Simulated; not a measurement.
# Ag5Pb2O6 (P-31m): from the first guess to the electronic structure, part 4 of 4

Aim: bring Ag5Pb2O6 (P-31m) to zero pressure, then compute its bands, density of states and charges.

DFT r²SCAN, scalar-relativistic, plane waves, PAW (the target; the first runs use scalar-relativistic PBE). Earlier steps stand in the parts before.

**5. Volume 15.233 Å³/atom, shape and atoms relaxed**

Contents of input.yaml:

```yaml
crystal:
  lattice:
    - [5.9552006496, 0.0, 0.0]
    - [-2.9776003248, 5.1573550472, 0.0]
    - [0.0, 0.0, 6.4475470634]
  atoms:
    - { symbol: Ag, position: [0.0, 0.0, 0.2283096289] }
    - { symbol: Ag, position: [0.0, 0.0, 0.7716903711] }
    - { symbol: Ag, position: [0.5, 0.0, 0.0] }
    - { symbol: Ag, position: [0.0, 0.5, 0.0] }
    - { symbol: Ag, position: [0.5, 0.5, 0.0] }
    - { symbol: Pb, position: [0.6666666667, 0.3333333333, 0.5] }
    - { symbol: Pb, position: [0.3333333333, 0.6666666667, 0.5] }
    - { symbol: O, position: [0.6213398586, 0.0, 0.6914787256] }
    - { symbol: O, position: [0.0, 0.6213398586, 0.6914787256] }
    - { symbol: O, position: [0.3786601414, 0.3786601414, 0.6914787256] }
    - { symbol: O, position: [0.0, 0.3786601414, 0.3085212744] }
    - { symbol: O, position: [0.3786601414, 0.0, 0.3085212744] }
    - { symbol: O, position: [0.6213398586, 0.6213398586, 0.3085212744] }
basis:
  ecutwfc: 500
  ecutrho_ratio: 4
kpoints:
  mp_grid: { grid: [6, 6, 6] }
hamiltonian:
  xc: r2scan
scf:
  occupations: { method: gaussian, width: 0.05 }
output:
  forces: true
  stress: true
  eigenvalues: true
relax:
  f_tol: 0.01
  max_steps: 40
  cell: { stress_tol: 0.1, fix: [volume] }
```

Started as:

```
> dft run input.yaml --threads 4 --pin off --max-ram 10240MiB --backend cpu --events-out ev --progress --plain --runs-dir out
```

Standard output, cut to the lines that bear on the results:

```text
Warning: RAYON_NUM_THREADS=4 ignored (pool sized by the plan → 4); use --threads N
[...]
Pseudopotentials: kind: paw
Pseudopotential: Ag, paw, valence charge 19, recommended cutoff 500 eV (meta_gga), Ag.paw
Pseudopotential: Pb, paw, valence charge 14, recommended cutoff 500 eV (meta_gga), Pb.paw
Pseudopotential: O, paw, valence charge 6, recommended cutoff 500 eV (meta_gga), O.paw
Functional definition: r2SCAN
[...]
Crystal: 13 atoms, lattice volume = 198.024 Å³
[...]
    - { symbol: O, position: [0.621820749980116, 1.5766834393273146e-20, 0.6914661001112979] }
    - { symbol: O, position: [5.551115123125783e-17, 0.6218207499801162, 0.6914661001112979] }
    - { symbol: O, position: [0.37817925001988395, 0.37817925001988395, 0.6914661001112979] }
    - { symbol: O, position: [2.7755575615628914e-17, 0.37817925001988395, 0.3085338998887022] }
    - { symbol: O, position: [0.3781792500198839, 1.576683439327315e-20, 0.3085338998887022] }
    - { symbol: O, position: [0.621820749980116, 0.6218207499801162, 0.3085338998887022] }
```

It took 1.7 min on 4 threads of Arm Neoverse V1, shared host; peak memory 1.6 GiB.

The steps of the relaxation:

| step | energy from step 1 (meV/atom) | largest force component (eV/Å) | pressure (GPa) | volume (Å³/atom) |
| --- | --- | --- | --- | --- |
| 1 | 0.0 | 0.031 | 0.25 | 15.233 |
| 2 | -0.1 | 0.037 | 0.11 | 15.233 |
| 3 | -0.1 | 0.013 | 0.07 | 15.233 |
| 4 | -0.1 | 0.002 | 0.06 | 15.233 |
| 5 | -0.1 | 0.002 | 0.06 | 15.233 |

Step 1 is the start. Step 5 repeats the geometry before it on a plane-wave basis chosen anew for the final cell, which leaves the energy as it was. The run keeps the 12 symmetry operations that it found, so it can't reach a distortion that breaks them.

This gives: volume 15.233 Å³/atom, pressure 0.06 GPa, metallic.

**6. The volume search in one table**

| step | level | mesh | relaxed | volume (Å³/atom) | pressure (GPa) |
| --- | --- | --- | --- | --- | --- |
| 2 | PBE | 4×4×4 | all | 15.854 | 0.20 |
| 3 | r²SCAN | 6×6×6 | shape, atoms | 15.854 | -3.65 |
| 4 | r²SCAN | 6×6×6 | shape, atoms | 15.469 | -1.48 |
| 5 | r²SCAN | 6×6×6 | shape, atoms | 15.233 | 0.06 |

How the cell compares, before and after:

| cell as typed | before | after | change |
| --- | --- | --- | --- |
| a (Å) | 5.941 | 5.946 | +0.1 % |
| b (Å) | 5.941 | 5.946 | +0.1 % |
| c (Å) | 6.435 | 6.467 | +0.5 % |
| volume (Å³/atom) | 15.128 | 15.233 | +0.7 % |
| shortest distance (Å) | 2.125 | 2.123 | -0.1 % |
| space group | P-31m | P-31m | same |

**7. A single point with the electronic structure**

Contents of input.yaml:

```yaml
crystal:
  lattice:
    - [5.9461978836, 0.0, 0.0]
    - [-2.9730989418, 5.1495584231, 0.0]
    - [0.0, 0.0, 6.467085498]
  atoms:
    - { symbol: Ag, position: [0.0, 0.0, 0.2251273938] }
    - { symbol: Ag, position: [0.0, 0.0, 0.7748726062] }
    - { symbol: Ag, position: [0.5, 0.0, 0.0] }
    - { symbol: Ag, position: [0.0, 0.5, 0.0] }
    - { symbol: Ag, position: [0.5, 0.5, 0.0] }
    - { symbol: Pb, position: [0.6666666667, 0.3333333333, 0.5] }
    - { symbol: Pb, position: [0.3333333333, 0.6666666667, 0.5] }
    - { symbol: O, position: [0.62182075, 0.0, 0.6914661001] }
    - { symbol: O, position: [0.0, 0.62182075, 0.6914661001] }
    - { symbol: O, position: [0.37817925, 0.37817925, 0.6914661001] }
    - { symbol: O, position: [0.0, 0.37817925, 0.3085338999] }
    - { symbol: O, position: [0.37817925, 0.0, 0.3085338999] }
    - { symbol: O, position: [0.62182075, 0.62182075, 0.3085338999] }
basis:
  ecutwfc: 500
  ecutrho_ratio: 4
kpoints:
  mp_grid: { grid: [6, 6, 6] }
  band_path:
    path:
      - [[0.0, 0.0, 0.0], [0.5, 0.0, 0.0], [0.33333333, 0.33333333, 0.0], [0.0, 0.0, 0.0], [0.0, 0.0, 0.5], [0.5, 0.0, 0.5], [0.33333333, 0.33333333, 0.5], [0.0, 0.0, 0.5]]
      - [[0.5, 0.0, 0.5], [0.5, 0.0, 0.0]]
      - [[0.33333333, 0.33333333, 0.5], [0.33333333, 0.33333333, 0.0], [0.33333333, 0.33333333, -0.5]]
    npoints: 10
hamiltonian:
  xc: r2scan
scf:
  occupations: { method: gaussian, width: 0.05 }
  n_extra_bands: 46
output:
  forces: true
  stress: true
  eigenvalues: true
  populations: true
  dos: { projected: true, de: 0.02, nscf_kmesh: { grid: [9, 9, 9] } }
  bader: false
```

Started as:

```
> dft run input.yaml --threads 4 --pin off --max-ram 10240MiB --backend cpu --events-out ev --progress --plain --runs-dir out
```

Standard output:

```text
Warning: RAYON_NUM_THREADS=4 ignored (pool sized by the plan → 4); use --threads N
scf.n_extra_bands = 46 over 80 filled bands (N_el = 159.0): the run solves 126 bands
[... 11 set-up lines as earlier in the session ...]
Crystal: 13 atoms, lattice volume = 198.024 Å³
Basis set: ecut = 500 eV, 4967 PW (Γ), exchange–correlation on 180×180×192 points (64 copies of the dense FFT grid, shifted against one another)
Bands: 126, of which v1, the nominal top of the filled ones, is band 80 counted from 1 (79 counted from 0)
[... 2 set-up lines as earlier in the session ...]
k-points: 34 of 216
[... 13 set-up lines as earlier in the session ...]
SCF iter   1: F=—  HF=-65264.676640 eV  |F-HF|=—  |Δ(HF+E_count)|=         —  Δρ=1.07e-2  dr2=2.07e-1  dr2_τ=2.52e-1  ethr=1.77e-3  ⟨swp⟩=6.0  Hψ=17601  notcnv=0  defer=798
preconditioner: auto → LDOS  [insulator: Δε(μ)=0.079 eV  Ē_g=19.719 eV  σ=0.050 eV  W_gap=0.55  n_scr=70 (ndim 8)  ℏωp=28.8 eV  f_vac=0.024  D(μ)=1.95/eV (n_scr^D=8)  ε∞_Penn≈3.1  β→1.0]
SCF iter   2: F=—  HF=-65264.800529 eV  |F-HF|=—  |Δ(HF+E_count)|=   1.24e-1  Δρ=9.41e-3  dr2=1.76e-1  dr2_τ=7.37e-3  ethr=1.30e-4  ⟨swp⟩=2.7  Hψ=7678  notcnv=0  defer=1375
SCF iter   3: F=—  HF=-65264.749164 eV  |F-HF|=—  |Δ(HF+E_count)|=   5.14e-2  Δρ=2.64e-3  dr2=1.41e-2  dr2_τ=7.05e-4  ethr=1.10e-4  ⟨swp⟩=2.0  Hψ=5636  notcnv=0  defer=1375
SCF iter   4: F=—  HF=-65264.745509 eV  |F-HF|=—  |Δ(HF+E_count)|=   3.66e-3  Δρ=6.20e-4  dr2=4.50e-4  dr2_τ=3.30e-5  ethr=8.87e-6  ⟨swp⟩=2.0  Hψ=5128  notcnv=0  defer=1375
SCF iter   5: F=—  HF=-65264.745472 eV  |F-HF|=—  |Δ(HF+E_count)|=   3.68e-5  Δρ=1.82e-4  dr2=4.60e-5  dr2_τ=2.95e-6  ethr=2.83e-7  ⟨swp⟩=2.0  Hψ=4731  notcnv=0  defer=1375
SCF iter   6: F=—  HF=-65264.745423 eV  |F-HF|=—  |Δ(HF+E_count)|=   4.89e-5  Δρ=9.18e-5  dr2=1.40e-5  dr2_τ=1.09e-6  ethr=2.89e-8  ⟨swp⟩=2.0  Hψ=5915  notcnv=0  defer=1375
SCF iter   7: F=—  HF=-65264.745420 eV  |F-HF|=—  |Δ(HF+E_count)|=   3.53e-6  Δρ=1.27e-5  dr2=1.50e-7  dr2_τ=1.48e-8  ethr=8.78e-9  ⟨swp⟩=2.0  Hψ=5284  notcnv=0  defer=1375
SCF iter   8: F=-65264.745420 eV  HF=-65264.745420 eV  |F-HF|=1.14e-9  |Δ(HF+E_count)|=   2.84e-8  Δρ=2.58e-6  dr2=6.79e-9  dr2_τ=7.69e-10  ethr=6.29e-11  ⟨swp⟩=16.6  Hψ=30875  notcnv=0
SCF 1 converged in 8 iterations: F = -65264.745420 eV  dr2 = 6.79e-9
NSCF: frozen V_eff on 103 k-points
NSCF: frozen V_eff on 88 k-points
SCF converged after 8 iterations
Free energy (F): -65264.745420 eV
Harris-Foulkes:  -65264.745420 eV  (|F-HF|=1.14e-9)
Internal energy: -65264.742867 eV  (E = F + TS)
E sigma→0 (E₀):  -65264.744143 eV
Entropy (-TS):   -0.002553 eV (-0.196 meV/atom)
Fermi energy:    11.890840 eV
--- Per-component energies (eV) ---
  E_band       = -1703.809366
  E_kinetic    = 4268.997938
  E_local      = -17323.556629  (includes V_loc(G=0)·N_el)
  E_nonlocal   = 1414.159407
  E_hartree    = 7541.032203
  E_xc         = -1733.138094
  E_vxc        = -2215.926235  (∫ρ·V_xc dr)
  E_paw        = -41464.552463  (= ΣΔE_a)
  E_vpaw       = -3083.966185  (= ΣTr[D̂ρ^β])
  E_aug_tail   = 0.006201  (compensation charges beyond the density's cutoff)
  E_vtau       = 154.414757  (kinetic-family band-sum trace: ∫τ·v_τ [+ j·A + Jᵃ·Aᵃ] dr)
  E_ewald      = -17966.884234
  E_core_change = -0.807194  (= ΣΔE_core)
  E_smearing   = -0.002553  (= −TS)
  E_closure    = -0.000000  (closes the sum)
  Σ components = -65264.745420   (vs F -65264.745420, Δ=0.00e0)
--- Forces (eV/Å), atoms counted from 1 ---
  atom   1  Ag     0.00000000     0.00000000    -0.00148865
  atom   2  Ag    -0.00000000     0.00000000     0.00148865
  atom   3  Ag     0.00000000     0.00000000     0.00000000
  atom   4  Ag     0.00000000     0.00000000     0.00000000
  atom   5  Ag     0.00000000    -0.00000000     0.00000000
  atom   6  Pb     0.00000000     0.00000000     0.00000000
  atom   7  Pb     0.00000000    -0.00000000     0.00000000
  atom   8  O     -0.00222459     0.00000000    -0.00027622
  atom   9  O      0.00111230    -0.00192656    -0.00027622
  atom  10  O      0.00111230     0.00192656    -0.00027622
  atom  11  O     -0.00111230     0.00192656     0.00027622
  atom  12  O      0.00222459     0.00000000     0.00027622
  atom  13  O     -0.00111230    -0.00192656     0.00027622
  max |Σ_I F_I| component: 3.47e-18 eV/Å
--- Stress (GPa, compression-positive) ---
        0.059201       0.000000       0.000000
       -0.000000       0.059201       0.000000
        0.000000       0.000000       0.060908
  P = ⅓ Tr σ = 0.0598 GPa (0.598 kbar)
--- Band table (eV; the first three rows and the last of 34) ---
  k-point 0: bands = ["-82.3793", "-82.3735", "-82.3735", "-81.6414", "-81.6385", "-45.0805", "-45.0349", "-45.0349", "-45.0129", "-45.0009", "-45.0009", "-44.9757", "-44.9757", "-44.9689", "-44.4049", "-44.3611", "-44.2586", "-44.2586", "-44.2550", "-44.2550", "-8.7456", "-8.3747", "-8.3747", "-8.2394", "-8.2394", "-7.8042", "-5.6350", "-5.5656", "-5.5656", "-5.5254", "-5.5254", "-5.4819", "-5.2883", "-5.2883", "-4.5500", "-4.5500", "2.5017", "3.2094", "5.2227", "5.2227", "5.2971", "5.9613", "6.2226", "6.2847", "6.2847", "6.5224", "6.5224", "6.5431", "6.5431", "7.2358", "7.2629", "7.2823", "7.2823", "7.4531", "7.4531", "7.8188", "7.8235", "7.8235", "7.9364", "7.9364", "7.9788", "8.1149", "8.1149", "8.1174", "8.2083", "8.4838", "8.4838", "8.8004", "8.8568", "8.8568", "9.0897", "9.0897", "9.5005", "9.5939", "9.5939", "9.8686", "10.1967", "10.1967", "10.5500", "10.5500", "12.7139", "14.2842", "14.5960", "14.9881", "16.1199", "16.1199", "16.4825", "16.5958", "17.5946", "17.5946", "18.8502", "19.2035", "19.2035", "19.7732", "19.7732", "20.2953", "21.8228", "22.4678", "22.4678", "22.5012", "22.5012", "23.7321", "23.7321", "25.2169", "25.6949", "26.4273", "26.6153", "26.6153", "27.0894", "27.0894", "27.1500", "27.2187", "27.2901", "28.3694", "28.3694", "29.0516", "29.0838", "29.2714", "29.6354", "29.6354", "30.0260", "30.0260", "30.1963", "30.1963", "30.8010", "30.8010"]
  k-point 1: bands = ["-82.3793", "-82.3735", "-82.3735", "-81.6414", "-81.6386", "-45.0805", "-45.0349", "-45.0349", "-45.0129", "-45.0009", "-45.0009", "-44.9757", "-44.9757", "-44.9689", "-44.4042", "-44.3618", "-44.2585", "-44.2585", "-44.2551", "-44.2551", "-8.7227", "-8.4013", "-8.4013", "-8.2101", "-8.2101", "-7.8352", "-5.6336", "-5.5655", "-5.5655", "-5.5255", "-5.5255", "-5.4821", "-5.2814", "-5.2814", "-4.5636", "-4.5636", "2.4760", "3.3097", "5.3166", "5.3166", "5.4391", "5.9869", "6.0890", "6.0890", "6.2237", "6.3866", "6.3866", "6.8371", "6.9188", "6.9188", "7.2486", "7.2486", "7.3462", "7.4065", "7.4065", "7.7144", "7.7144", "7.8492", "7.8932", "7.9421", "7.9421", "7.9932", "8.1638", "8.1638", "8.2441", "8.4350", "8.4350", "8.7025", "8.7025", "8.7885", "9.2431", "9.2431", "9.3778", "9.6849", "9.6849", "10.1818", "10.1838", "10.1838", "10.5563", "10.5563", "12.9232", "13.8134", "14.9060", "15.0276", "16.0427", "16.0427", "16.4409", "16.6223", "17.6220", "17.6220", "19.1328", "19.1328", "19.2559", "19.6571", "19.6571", "20.4228", "21.2512", "22.3676", "22.3676", "22.9726", "22.9726", "23.9411", "23.9411", "24.9644", "25.2348", "25.9669", "26.0694", "26.0694", "26.6094", "27.3032", "27.3032", "27.7410", "28.3081", "28.3081", "28.3909", "28.7434", "28.9728", "28.9728", "29.3003", "29.8240", "30.0301", "30.0301", "30.5400", "30.5400", "30.9780", "31.4517"]
  k-point 2: bands = ["-82.3793", "-82.3735", "-82.3735", "-81.6413", "-81.6386", "-45.0805", "-45.0349", "-45.0349", "-45.0129", "-45.0009", "-45.0009", "-44.9757", "-44.9757", "-44.9689", "-44.4028", "-44.3632", "-44.2584", "-44.2584", "-44.2552", "-44.2552", "-8.6717", "-8.4382", "-8.4382", "-8.1677", "-8.1677", "-7.9021", "-5.6308", "-5.5653", "-5.5653", "-5.5256", "-5.5256", "-5.4824", "-5.2668", "-5.2668", "-4.5914", "-4.5914", "2.4277", "3.5433", "5.5227", "5.5227", "5.7949", "5.9397", "5.9397", "6.0235", "6.2220", "6.3200", "6.3568", "6.3568", "6.8468", "6.8468", "7.2706", "7.2706", "7.3573", "7.3573", "7.3874", "7.5004", "7.6581", "7.7461", "7.7461", "7.9381", "7.9381", "7.9419", "8.2616", "8.2616", "8.3925", "8.3925", "8.4351", "8.6249", "8.6249", "8.7774", "9.1944", "9.1975", "9.1975", "9.8159", "9.8159", "10.1581", "10.1581", "10.6424", "10.6424", "10.7183", "13.2895", "13.3738", "14.6858", "15.3800", "15.8932", "15.8932", "16.3352", "16.8635", "17.6942", "17.6942", "18.8956", "18.8956", "19.5501", "19.5501", "19.9798", "20.6103", "20.7451", "22.4306", "22.4306", "23.5440", "23.7410", "23.7410", "24.0339", "24.4028", "24.4028", "25.5737", "25.5737", "26.2313", "26.5941", "26.5941", "26.8106", "27.8737", "27.8737", "27.9788", "29.0717", "29.0717", "29.1268", "29.2063", "29.8828", "30.2178", "30.2178", "30.4649", "30.9957", "30.9957", "31.3629", "31.3988"]
  k-point 33: bands = ["-82.3764", "-82.3764", "-82.3735", "-81.6414", "-81.6386", "-45.0469", "-45.0469", "-45.0219", "-45.0138", "-45.0138", "-45.0083", "-44.9813", "-44.9763", "-44.9763", "-44.4041", "-44.3618", "-44.2586", "-44.2586", "-44.2550", "-44.2550", "-8.6497", "-8.4858", "-8.4858", "-8.0878", "-8.0878", "-7.8966", "-5.6754", "-5.6186", "-5.5971", "-5.5971", "-5.4833", "-5.4833", "-5.4225", "-4.9564", "-4.9564", "-4.3520", "2.9484", "2.9484", "5.4175", "5.4175", "5.4722", "6.0303", "6.0303", "6.2272", "6.5632", "6.5632", "6.5862", "6.6904", "6.9689", "6.9689", "6.9748", "7.0937", "7.0937", "7.2208", "7.2208", "7.3585", "7.5462", "7.8465", "7.8465", "8.0500", "8.0500", "8.1887", "8.1934", "8.2528", "8.2528", "8.4744", "8.6501", "8.6501", "8.8584", "8.8584", "9.0597", "9.0597", "9.3083", "9.5419", "9.7146", "9.7146", "10.1710", "10.1710", "10.3971", "12.4255", "12.5783", "12.5783", "13.9149", "13.9149", "15.7561", "17.5973", "17.5973", "17.7289", "18.2088", "18.2088", "18.3617", "19.0565", "19.0565", "20.2019", "20.7801", "20.7801", "20.9842", "22.4982", "22.4982", "22.5507", "23.5167", "23.6503", "23.6503", "24.1917", "24.6549", "24.6549", "25.2048", "25.2048", "25.9354", "26.3138", "26.3138", "26.5822", "27.3591", "27.7675", "27.7675", "28.3171", "28.6258", "28.6258", "29.8078", "29.8078", "30.9976", "31.5345", "31.5345", "31.9404", "32.1697", "32.1697"]
--- Löwdin populations: 13 sites ---
  site symbol       q [e]
     0     Ag     18.3994
     1     Ag     18.3994
     2     Ag     18.4492
     3     Ag     18.4492
     4     Ag     18.4492
     5     Pb     12.5690
     6     Pb     12.5690
     7      O      6.8414
     8      O      6.8414
     9      O      6.8414
    10      O      6.8414
    11      O      6.8414
    12      O      6.8414
  spilling = 0.004199 (of n_electrons = 159.000000)
```

It took 1.9 min on 4 threads of Arm Neoverse V1, shared host; peak memory 2.5 GiB.

In short: volume 15.233 Å³/atom, pressure 0.06 GPa, metallic.

From the band file, the three levels under and over the Fermi level at the path's corners (eV, zero at the Fermi level):

| point | filled | empty |
| --- | --- | --- |
| Γ | -1.69 -1.34 -1.34 | 0.82 2.39 2.71 |
| M | -2.02 -1.87 -1.34 | 0.18 0.26 1.59 |
| K | -1.76 -1.76 -1.68 | 0.55 0.55 0.70 |
| A | -1.17 -1.17 -0.89 | 1.15 1.77 2.62 |
| L | -1.78 -1.71 -1.44 | 0.72 0.90 1.11 |
| H | -1.95 -1.75 -1.75 | 0.84 0.94 0.94 |
| H2 | -1.95 -1.75 -1.75 | 0.84 0.94 0.94 |

Bands that cross the Fermi level on the path (counted from 0), with the number of crossings: 79: 4.

The density of states, summed over windows 1 eV wide (Fermi level at zero):

| from | to | total | Ag 4d | O 2p | Ag 5s |
| --- | --- | --- | --- | --- | --- |
| -7 | -6 | 5.89 | 1.66 | 3.32 | 0.17 |
| -6 | -5 | 15.15 | 7.43 | 6.11 | 0.88 |
| -5 | -4 | 19.86 | 13.07 | 5.73 | 0.46 |
| -4 | -3 | 21.62 | 16.45 | 4.29 | 0.35 |
| -3 | -2 | 12.03 | 6.28 | 4.84 | 0.43 |
| -2 | -1 | 7.58 | 3.67 | 3.28 | 0.34 |
| -1 | 0 | 0.81 | 0.11 | 0.35 | 0.13 |
| 0 | 1 | 1.90 | 0.13 | 0.80 | 0.34 |
| 1 | 2 | 3.07 | 0.20 | 1.26 | 0.53 |
| 2 | 3 | 3.69 | 0.32 | 0.79 | 1.28 |
| 3 | 4 | 2.27 | 0.05 | 0.33 | 0.92 |
| 4 | 5 | 2.64 | 0.05 | 0.26 | 0.59 |
| 5 | 6 | 3.32 | 0.04 | 0.26 | 0.68 |

The projection uses the shells of the potentials' files: it has no valence p orbitals on Ag, so such weight is missing from the shares.

**8. Outcome**

This closing draws on all 4 parts. Changes of volume or cell count from the first structure of part 1.

| quantity | value |
| --- | --- |
| space group | P-31m (No. 162) |
| conventional cell | a = 5.946 Å, b = 5.946 Å, c = 6.467 Å, α = 90.00°, β = 90.00°, γ = 120.00° |
| volume | 15.233 Å³/atom |
| pressure | 0.06 GPa |
| gap | none (metal) |
| states at the Fermi level | 1.3 per eV per cell |

**Reading.** Over the 4 runs shown the cell moved from 15.13 to 15.23 Å³/atom, a change of +0.7 %, where the pressure is zero within 0.06 GPa. There is no gap at this level of theory; the largest share of the states at the Fermi level is O 2p (46 % of the projected weight). Measured lattice constant a of Ag5Pb2O6: 5.9324 Å (powder; quoted in “Non-linear Temperature Dependence of Resistivity in Single Crystalline Ag5Pb2O6”, 2004, arxiv:cond-mat/0409184). This calculation gives 5.946 Å (+0.2 %). The calculation is for 0 K without zero-point motion. Measured lattice constant c of Ag5Pb2O6: 6.4105 Å (powder; quoted in “Non-linear Temperature Dependence of Resistivity in Single Crystalline Ag5Pb2O6”, 2004, arxiv:cond-mat/0409184). This calculation gives 6.467 Å (+0.9 %). Spin–orbit coupling is left out, though the cell holds Pb; in elements this heavy it can shift levels and gaps by tenths of an eV. Spin polarisation wasn't allowed in this run.
